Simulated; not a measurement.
# AuBrF₃P: single points with varied inputs

How do the results and run time of AuBrF₃P respond when the settings are drawn wide?

Program: an electronic-structure code, Gaussian basis. Level of theory: the settings change from run to run. These are calculated values, not measurements.

**1. The molecule**

An earlier PBE0-D4 in a triple-zeta def2 set relaxation fixed the geometry. Au takes a core potential in def2 sets; no spin-orbit term is included.

SMILES `F[P+](F)(F)[Au-][Br]`, 6 atoms, charge 0, spin multiplicity 1.

Atoms are counted from 1 here; the program's logs count them from 0.

Bond lengths: F1–P2 1.543 Å, P2–F3 1.543 Å, P2–F4 1.543 Å, P2–Au5 2.181 Å, Au5–Br6 2.372 Å. Angles: F1–P2–F3 99.8°, F1–P2–F4 99.8°, F1–P2–Au5 117.9°, F3–P2–F4 99.8°, F3–P2–Au5 117.9°, F4–P2–Au5 118.0°, P2–Au5–Br6 180.0°.

**2. wB97/def2-SVPD**

This run has the search for lower states set to light.

in.yaml

```yaml
crystal:
  periodic: [false, false, false]
  atoms:
    - {symbol: F, position_ang: [0.755356, -0.850339, 1.663255]}
    - {symbol: P, position_ang: [0.442315, -0.594009, 0.174128]}
    - {symbol: F, position_ang: [-0.040233, -2.000176, -0.239440]}
    - {symbol: F, position_ang: [1.872389, -0.625550, -0.404756]}
    - {symbol: Au, position_ang: [-0.825455, 1.109228, -0.325223]}
    - {symbol: Br, position_ang: [-2.204382, 2.960845, -0.867954]}
basis:
  gaussian: {orbitals: def2-SVPD}
hamiltonian: {xc: {name: wB97}}
scf: {lower_state_search: light}
output: {forces: true}
```

The run is started by

```console
> dft run in.yaml --threads 4 --pin off --events-out ev --progress --plain --max-ram 11315MiB
```

Standard output, cut to the lines that bear on the results:

```text
Functional definition: wB97
  name "wB97"
  cite "Chai & Head-Gordon, J. Chem. Phys. 128, 084106 (2008) doi:10.1063/1.2834918"
  cite "Becke, J. Chem. Phys. 107, 8554 (1997) doi:10.1063/1.475007"
[...]
  # The coefficients of nought are those of the uniform gas.
[...]
      + integral(e_c_pw_opposite_spin*poly(b97_u_opposite, 1, cos1, cos2, cos3, cos4))
1554 factors; their error is unknown
552 factors; integrals over basis functions are off by at most 4.0e-5 eV
[...]
mean field -91169.66005281 eV, -3350.4232099258 hartree, gradient 2.4e-5 eV, S^2 0.000000; 0 other end points of the search recorded, 0 dependent functions left out
[...]
reference -91169.66003775 eV, -3350.4232093724 hartree; 48, 48 occupied and 121, 121 virtual orbitals, 1554 factors
Total energy: -91169.66003775 eV, -3350.4232093724 hartree
Atom 0 at     0.755356    -0.850339     1.663255 Å, force     0.377780    -0.316669     1.739681 eV/Å
Atom 1 at     0.442315    -0.594009     0.174128 Å, force    -1.100141     1.479094    -0.434182 eV/Å
Atom 2 at    -0.040233    -2.000176    -0.239440 Å, force    -0.548805    -1.656064    -0.476035 eV/Å
Atom 3 at     1.872389    -0.625550    -0.404756 Å, force     1.679017    -0.054308    -0.668976 eV/Å
Atom 4 at    -0.825455     1.109228    -0.325223 Å, force    -0.195610     0.262650    -0.076835 eV/Å
Atom 5 at    -2.204382     2.960845    -0.867954 Å, force    -0.212241     0.285297    -0.083652 eV/Å
Dipole moment:     0.567512    -0.762123     0.223403 e Å
```

Wall time 7.5 s (4 threads of Arm Neoverse V1, shared host); peak memory 0.47 GiB.

Largest force 1.894 eV/Å, dipole 4.69 D.

**3. r2SCAN/x2c-TZVPPall**

Options: unrestricted orbitals, rVV10 dispersion.

Edit in.yaml of step 2 so:

```diff
@@ -10,5 +10,4 @@
 basis:
-  gaussian: {orbitals: def2-SVPD}
-hamiltonian: {xc: {name: wB97}}
-scf: {lower_state_search: light}
-output: {forces: true}
+  gaussian: {orbitals: x2c-TZVPPall}
+magnetization: {spin_polarized: true, initial_magnetization: 0}
+hamiltonian: {xc: {name: r2SCAN}, dispersion: rvv10}
```

The command is unchanged.

Standard output, cut to the lines that bear on the results:

```text
Functional definition: r2SCAN+rVV10
  name "r2SCAN+rVV10"
  cite "Furness, Kaplan, Ning, Perdew & Sun, J. Phys. Chem. Lett. 11, 8208 (2020) doi:10.1021/acs.jpclett.0c02405"
  cite "Furness, Kaplan, Ning, Perdew & Sun, J. Phys. Chem. Lett. 11, 9248 (2020) doi:10.1021/acs.jpclett.0c03077"
  cite "Vydrov & Van Voorhis, J. Chem. Phys. 133, 244103 (2010) doi:10.1063/1.3521275"
  cite "Sabatini, Gorni & de Gironcoli, Phys. Rev. B 87, 041108(R) (2013) doi:10.1103/PhysRevB.87.041108"
  cite "Ning et al., Phys. Rev. B 106, 075422 (2022) doi:10.1103/PhysRevB.106.075422"
  parent "r2scan"
[...]
1963 factors; their error is unknown
[...]
mean field -605889.10353924 eV, -22266.0138686824 hartree, gradient 1.6e-5 eV, S^2 0.000000; 0 other end points of the search recorded, 0 dependent functions left out
reference -605889.10355579 eV, -22266.0138692903 hartree; 78, 78 occupied and 202, 202 virtual orbitals, 1963 factors
Total energy: -605889.10355579 eV, -22266.0138692903 hartree
Relativity: scalar
```

Wall time 24 s (4 threads of Arm Neoverse V1, shared host); peak memory 0.81 GiB.

⟨S²⟩ 0.000.

**4. B97/def2-mTZVPP**

This run has charge +1, multiplicity 2, restricted open-shell orbitals, finite nuclei, relativity set to scalar.

Edit in.yaml of step 3 so:

```diff
@@ -10,4 +10,6 @@
 basis:
-  gaussian: {orbitals: x2c-TZVPPall}
-magnetization: {spin_polarized: true, initial_magnetization: 0}
-hamiltonian: {xc: {name: r2SCAN}, dispersion: rvv10}
+  gaussian: {orbitals: def2-mTZVPP, nuclear_model: gaussian}
+total_charge: 1
+magnetization: {spin_polarized: false, initial_magnetization: 1}
+hamiltonian: {xc: {name: B97}, pseudopotentials: {relativity: scalar}}
+output: {forces: true}
```

Same command.

Standard output, cut to the lines that bear on the results:

```text
Functional definition: B97
  name "B97"
  cite "Becke, J. Chem. Phys. 107, 8554 (1997) doi:10.1063/1.475007"
[...]
      + integral(e_c_pw_opposite_spin*poly(b97_u_opposite, cos0, cos1, cos2))
1628 factors; integrals over basis functions are off by at most 5.2e-4 eV
[...]
mean field -91870.32005736 eV, -3376.1719901684 hartree, gradient 1.6e-10 eV, S^2 0.750000; 8 other end points of the search recorded, 0 dependent functions left out
[...]
reference -91870.32008249 eV, -3376.1719910921 hartree; 48, 47 occupied and 123, 124 virtual orbitals, 1628 factors
Total energy: -91870.32008249 eV, -3376.1719910921 hartree
Relativity: scalar
Atom 0 at     0.755356    -0.850339     1.663255 Å, force    -0.211901     0.361238     0.384396 eV/Å
Atom 1 at     0.442315    -0.594009     0.174128 Å, force     1.631569    -2.169021     0.635244 eV/Å
Atom 2 at    -0.040233    -2.000176    -0.239440 Å, force    -0.504642    -0.035531    -0.284419 eV/Å
Atom 3 at     1.872389    -0.625550    -0.404756 Å, force     0.172411     0.415538    -0.317302 eV/Å
Atom 4 at    -0.825455     1.109228    -0.325223 Å, force    -0.451001     0.567325    -0.165446 eV/Å
Atom 5 at    -2.204382     2.960845    -0.867954 Å, force    -0.636436     0.860449    -0.252472 eV/Å
Dipole moment:    -0.229423     0.306684    -0.089836 e Å
```

It took 8 min on 4 threads of Arm Neoverse V1, shared host; peak memory 1.3 GiB.

Largest force 2.788 eV/Å.

**5. SVWN5/ANO-RCC-VTZP**

Set apart from the defaults: high accuracy.

Edit in.yaml of step 4 so:

```diff
@@ -10,6 +10,4 @@
 basis:
-  gaussian: {orbitals: def2-mTZVPP, nuclear_model: gaussian}
-total_charge: 1
-magnetization: {spin_polarized: false, initial_magnetization: 1}
-hamiltonian: {xc: {name: B97}, pseudopotentials: {relativity: scalar}}
-output: {forces: true}
+  gaussian: {orbitals: ANO-RCC-VTZP}
+hamiltonian: {xc: {name: SVWN5}}
+accuracy: high
```

The command is unchanged.

Standard output:

```text
Functional definition: SVWN5
  name "SVWN5"
  cite "Dirac, Proc. Camb. Phil. Soc. 26, 376 (1930) doi:10.1017/S0305004100016108"
  cite "Slater, Phys. Rev. 81, 385 (1951) doi:10.1103/PhysRev.81.385"
  cite "Vosko, Wilk & Nusair, Can. J. Phys. 58, 1200 (1980) doi:10.1139/p80-159"
  exchange = slater_x
  correlation = vwn5_c
4421 factors; integrals over basis functions are off by at most 6.0e-9 eV
mean field evaluation 1: about -605391.5876 eV, gradient 4.9e1 eV
mean field evaluation 2: about -605381.7737 eV, gradient 9.4e1 eV
mean field evaluation 4: about -605394.5481 eV, gradient 6.7e0 eV
mean field evaluation 8: about -605394.6129 eV, gradient 8.6e-1 eV
mean field evaluation 16: about -605394.6143 eV, gradient 1.2e-4 eV
mean field -605394.61427082 eV, -22247.8417232446 hartree, gradient 7.4e-8 eV, S^2 0.000000; 0 other end points of the search recorded, 0 dependent functions left out
reference -605394.61427682 eV, -22247.8417234651 hartree; 78, 78 occupied and 173, 173 virtual orbitals, 4421 factors
Total energy: -605394.61427682 eV, -22247.8417234651 hartree
Relativity: scalar
```

It took 2.3 min on 4 threads of Arm Neoverse V1, shared host; peak memory 2 GiB.

**6. r2SCAN0/def2-TZVP**

Options: high accuracy.

Edit in.yaml of step 5 so:

```diff
@@ -10,4 +10,4 @@
 basis:
-  gaussian: {orbitals: ANO-RCC-VTZP}
-hamiltonian: {xc: {name: SVWN5}}
+  gaussian: {orbitals: def2-TZVP}
+hamiltonian: {xc: {name: r2SCAN0}}
 accuracy: high
```

Same command.

Standard output, cut to the lines that bear on the results:

```text
Functional definition: r2SCAN0
  name "r2SCAN0"
  cite "Bursch, Neugebauer, Ehlert & Grimme, J. Chem. Phys. 156, 134105 (2022) doi:10.1063/5.0086040"
  cite "Furness, Kaplan, Ning, Perdew & Sun, J. Phys. Chem. Lett. 11, 8208 (2020) doi:10.1021/acs.jpclett.0c02405"
  cite "Furness, Kaplan, Ning, Perdew & Sun, J. Phys. Chem. Lett. 11, 9248 (2020) doi:10.1021/acs.jpclett.0c03077"
  parent r2scan
[...]
3544 factors; integrals over basis functions are off by at most 2.3e-8 eV
[...]
mean field -91183.36755468 eV, -3350.9269513280 hartree, gradient 5.3e-8 eV, S^2 0.000000; 0 other end points of the search recorded, 0 dependent functions left out
reference -91183.36755541 eV, -3350.9269513550 hartree; 48, 48 occupied and 170, 170 virtual orbitals, 3544 factors
Total energy: -91183.36755541 eV, -3350.9269513550 hartree
```

Wall time 23 s (4 threads of Arm Neoverse V1, shared host); peak memory 1.4 GiB.

**7. PBEsol/def2-mTZVP**

Edit in.yaml of step 6 so:

```diff
@@ -10,4 +10,4 @@
 basis:
-  gaussian: {orbitals: def2-TZVP}
-hamiltonian: {xc: {name: r2SCAN0}}
-accuracy: high
+  gaussian: {orbitals: def2-mTZVP}
+hamiltonian: {xc: {name: PBEsol}}
+output: {forces: true}
```

Launched as before.

Standard output, cut to the lines that bear on the results:

```text
Functional definition: PBEsol
  name "PBEsol"
  cite "Perdew et al., Phys. Rev. Lett. 100, 136406 (2008) doi:10.1103/PhysRevLett.100.136406"
  cite "Perdew, Burke & Ernzerhof, Phys. Rev. Lett. 77, 3865 (1996) doi:10.1103/PhysRevLett.77.3865"
  parent pbesol
[...]
1342 factors; their error is unknown
[...]
mean field -91077.48667056 eV, -3347.0359006053 hartree, gradient 6.4e-5 eV, S^2 0.000000; 0 other end points of the search recorded, 0 dependent functions left out
[...]
reference -91077.48671022 eV, -3347.0359020627 hartree; 48, 48 occupied and 103, 103 virtual orbitals, 1342 factors
Total energy: -91077.48671022 eV, -3347.0359020627 hartree
Atom 0 at     0.755356    -0.850339     1.663255 Å, force     0.250496    -0.194290     1.285103 eV/Å
Atom 1 at     0.442315    -0.594009     0.174128 Å, force    -0.909178     1.222274    -0.358753 eV/Å
Atom 2 at    -0.040233    -2.000176    -0.239440 Å, force    -0.440302    -1.192868    -0.367260 eV/Å
Atom 3 at     1.872389    -0.625550    -0.404756 Å, force     1.220643     0.001414    -0.511221 eV/Å
Atom 4 at    -0.825455     1.109228    -0.325223 Å, force    -0.141474     0.189817    -0.055565 eV/Å
Atom 5 at    -2.204382     2.960845    -0.867954 Å, force     0.019816    -0.026348     0.007696 eV/Å
Dipole moment:     0.499803    -0.671252     0.196773 e Å
```

It took 1.8 s on 4 threads of Arm Neoverse V1, shared host.

Largest force 1.565 eV/Å, dipole 4.13 D.

**8. wB97X/def2-TZVPD**

Set apart from the defaults: a point charge of -1.00 e beside it, relativity set to scalar, high accuracy.

Edit in.yaml of step 7 so:

```diff
@@ -10,4 +10,5 @@
 basis:
-  gaussian: {orbitals: def2-mTZVP}
-hamiltonian: {xc: {name: PBEsol}}
+  gaussian: {orbitals: def2-TZVPD, point_charges: [{charge: -1.00, position_ang: [6.464, 0.661, -0.992]}]}
+hamiltonian: {xc: {name: wB97X}, pseudopotentials: {relativity: scalar}}
+accuracy: high
 output: {forces: true}
```

Launched as before.

Standard output, cut to the lines that bear on the results:

```text
Functional definition: wB97X
  name "wB97X"
  cite "Chai & Head-Gordon, J. Chem. Phys. 128, 084106 (2008) doi:10.1063/1.2834918"
  cite "Becke, J. Chem. Phys. 107, 8554 (1997) doi:10.1063/1.475007"
[...]
  # The coefficients of nought are those of the uniform gas.
[...]
      + exact_x_lr(omega)
[...]
      + integral(e_c_pw_opposite_spin*poly(b97_u_opposite, 1, cos1, cos2, cos3, cos4))
4052 factors; integrals over basis functions are off by at most 1.7e-8 eV
639 factors; integrals over basis functions are off by at most 1.5e-9 eV
[...]
mean field -91888.44270635 eV, -3376.8379852349 hartree, gradient 4.8e-8 eV, S^2 0.000000; 0 other end points of the search recorded, 0 dependent functions left out
[...]
reference -91888.44270074 eV, -3376.8379850288 hartree; 48, 48 occupied and 215, 215 virtual orbitals, 4052 factors
Total energy: -91888.44270074 eV, -3376.8379850288 hartree
Relativity: scalar
Atom 0 at     0.755356    -0.850339     1.663255 Å, force    -0.099101    -0.009172     0.136449 eV/Å
Atom 1 at     0.442315    -0.594009     0.174128 Å, force     1.023189    -0.164431    -0.121870 eV/Å
Atom 2 at    -0.040233    -2.000176    -0.239440 Å, force    -0.169827    -0.186020    -0.034190 eV/Å
Atom 3 at     1.872389    -0.625550    -0.404756 Å, force    -0.394319     0.061096     0.086525 eV/Å
Atom 4 at    -0.825455     1.109228    -0.325223 Å, force    -0.159846     0.177330    -0.044675 eV/Å
Atom 5 at    -2.204382     2.960845    -0.867954 Å, force    -0.142047     0.144511    -0.039315 eV/Å
Dipole moment:     0.768129    -0.793529     0.209486 e Å
```

Run time: 62 s. Hardware: 4 threads of Arm Neoverse V1, shared host; peak memory 2.7 GiB.

Largest force 1.043 eV/Å, dipole 5.40 D.

**9. B97M-V/def2-SVP**

Edit in.yaml of step 8 so:

```diff
@@ -10,5 +10,4 @@
 basis:
-  gaussian: {orbitals: def2-TZVPD, point_charges: [{charge: -1.00, position_ang: [6.464, 0.661, -0.992]}]}
-hamiltonian: {xc: {name: wB97X}, pseudopotentials: {relativity: scalar}}
-accuracy: high
+  gaussian: {orbitals: def2-SVP}
+hamiltonian: {xc: {name: B97M-V}}
 output: {forces: true}
```

Launched as before.

Standard output, cut to the lines that bear on the results:

```text
Functional definition: B97M-V
  name "B97M-V"
  cite "Mardirossian & Head-Gordon, J. Chem. Phys. 142, 074111 (2015) doi:10.1063/1.4907719"
  cite "Becke, J. Chem. Phys. 107, 8554 (1997) doi:10.1063/1.475007"
  cite "Vydrov & Van Voorhis, J. Chem. Phys. 133, 244103 (2010) doi:10.1063/1.3521275"
  # Of w^i u^j: cxij and so on, Table III.
[...]
  gx(w, u) = cx00 + cx01*u + cx02*u^2 + (cx10 + cx11*u)*w
  gss(w, u) = css00 + css02*u^2 + css10*w + (css32*w^3 + css42*w^4)*u^2
  gos(w, u) = cos00 + cos01*u + cos03*u^3 + cos10*w + cos32*w^3*u^2
[...]
      + integral(e_c_pw_mod_opposite_spin*gos(b97_w_opposite, b97_u_opposite)) + vv10(b, c)
1316 factors; their error is unknown
[...]
mean field -91147.02924943 eV, -3349.5915432412 hartree, gradient 4.7e-5 eV, S^2 0.000000; 0 other end points of the search recorded, 0 dependent functions left out
[...]
reference -91147.02930383 eV, -3349.5915452401 hartree; 48, 48 occupied and 76, 76 virtual orbitals, 1316 factors
Total energy: -91147.02930383 eV, -3349.5915452401 hartree
Atom 0 at     0.755356    -0.850339     1.663255 Å, force     0.275738    -0.241838     1.182119 eV/Å
Atom 1 at     0.442315    -0.594009     0.174128 Å, force    -0.699593     0.941054    -0.275534 eV/Å
Atom 2 at    -0.040233    -2.000176    -0.239440 Å, force    -0.349543    -1.145486    -0.313207 eV/Å
Atom 3 at     1.872389    -0.625550    -0.404756 Å, force     1.153730    -0.064578    -0.443525 eV/Å
Atom 4 at    -0.825455     1.109228    -0.325223 Å, force    -0.104109     0.139637    -0.040904 eV/Å
Atom 5 at    -2.204382     2.960845    -0.867954 Å, force    -0.276224     0.371210    -0.108949 eV/Å
Dipole moment:     0.521453    -0.700297     0.205287 e Å
```

Wall time 7 s (4 threads of Arm Neoverse V1, shared host); peak memory 0.28 GiB.

Largest force 1.238 eV/Å, dipole 4.31 D.

**10. B2PLYP/x2c-TZVPPall**

Options: coordinates scaled by 1.05.

in.yaml

```yaml
crystal:
  periodic: [false, false, false]
  atoms:
    - {symbol: F, position_ang: [0.793124, -0.892856, 1.746418]}
    - {symbol: P, position_ang: [0.464430, -0.623710, 0.182835]}
    - {symbol: F, position_ang: [-0.042245, -2.100185, -0.251412]}
    - {symbol: F, position_ang: [1.966008, -0.656827, -0.424994]}
    - {symbol: Au, position_ang: [-0.866727, 1.164690, -0.341484]}
    - {symbol: Br, position_ang: [-2.314601, 3.108887, -0.911352]}
basis:
  gaussian: {orbitals: x2c-TZVPPall}
hamiltonian: {xc: {name: B2PLYP}}
output: {forces: true}
```

The command is unchanged.

Standard output, cut to the lines that bear on the results:

```text
Functional definition: B2PLYP
  name "B2PLYP"
  cite "Grimme, J. Chem. Phys. 124, 034108 (2006) doi:10.1063/1.2148954"
  cite "Becke, Phys. Rev. A 38, 3098 (1988) doi:10.1103/PhysRevA.38.3098"
  cite "Lee, Yang & Parr, Phys. Rev. B 37, 785 (1988) doi:10.1103/PhysRevB.37.785"
[...]
2017 factors; integrals over basis functions are off by at most 9.4e-4 eV
[...]
mean field -605829.27835977 eV, -22263.8153338878 hartree, gradient 2.9e-6 eV, S^2 0.000000; 0 other end points of the search recorded, 0 dependent functions left out
40 core orbitals not correlated: weight in the atoms' cores, before any rotation towards them, 1.000 or more for the frozen orbitals, at most 0.000 for the correlated occupied ones
reference -605829.27851514 eV, -22263.8153395974 hartree; 38, 38 occupied and 202, 202 virtual orbitals, 2017 factors
second order -63.89862521 eV of doubles, -0.00000000 eV of singles
[...]
Total energy: -605846.53114394 eV, -22264.4493620118 hartree
Relativity: scalar
Atom 0 at     0.793124    -0.892856     1.746418 Å, force    -0.448497     0.337552    -2.377439 eV/Å
Atom 1 at     0.464430    -0.623710     0.182835 Å, force     1.011309    -1.359070     0.398389 eV/Å
Atom 2 at    -0.042245    -2.100185    -0.251412 Å, force     0.833666     2.190389     0.688696 eV/Å
Atom 3 at     1.966008    -0.656827    -0.424994 Å, force    -2.248390    -0.024323     0.954761 eV/Å
Atom 4 at    -0.866727     1.164690    -0.341484 Å, force     0.006871    -0.010068     0.003103 eV/Å
Atom 5 at    -2.314601     3.108887    -0.911352 Å, force     0.845041    -1.134480     0.332490 eV/Å
Dipole moment:     0.476909    -0.640420     0.187728 e Å
```

Run time: 49 s. Hardware: 4 threads of Arm Neoverse V1, shared host; peak memory 1.4 GiB.

Largest force 2.443 eV/Å, dipole 3.94 D.

**11. The runs in one table**

```
              level  charge  multiplicity               geometry  functions  energy (eV)     time
     wB97/def2-SVPD       0             1                relaxed        169   -91169.660    7.5 s
r2SCAN/x2c-TZVPPall       0             1                relaxed        280  -605889.104     24 s
    B97/def2-mTZVPP       1             2                relaxed        171   -91870.320    8 min
 SVWN5/ANO-RCC-VTZP       0             1                relaxed        251  -605394.614  2.3 min
  r2SCAN0/def2-TZVP       0             1                relaxed        218   -91183.368     23 s
  PBEsol/def2-mTZVP       0             1                relaxed        151   -91077.487    1.8 s
   wB97X/def2-TZVPD       0             1  relaxed, point charge        263   -91888.443     62 s
    B97M-V/def2-SVP       0             1                relaxed        124   -91147.029      7 s
B2PLYP/x2c-TZVPPall       0             1                 scaled        280  -605846.531     49 s
```

**12. Outcome**

| quantity | value |
| --- | --- |
| runs | 9 |
| quickest | PBEsol/def2-mTZVP, 1.8 s |
| slowest | B97/def2-mTZVPP, 8 min |
| spread of total energies, same state and geometry | 514811.6 eV |
| dipole, same state and geometry | 4.13 to 4.69 D |

What this shows: B97/def2-mTZVPP took 266 times as long as PBEsol/def2-mTZVP. The jobs differ in tasks and options as well as level. Total energies at one charge and spin differ by 514812 eV between levels, so only differences within one level mean anything. Some of these runs are scalar-relativistic and others not, which shifts the totals of all-electron atoms past neon by several eV an atom and more; core potentials, where a basis has them, take the core out of the total altogether. At the PBE0-D4/def2-TZVP geometry and in the same state, the sound runs without point charges leave forces up to 1.89 eV/Å (wB97/def2-SVPD), against 2.4 eV/Å where the atoms were moved. At that geometry and state the dipole changes by 14 % between the lowest and highest value.
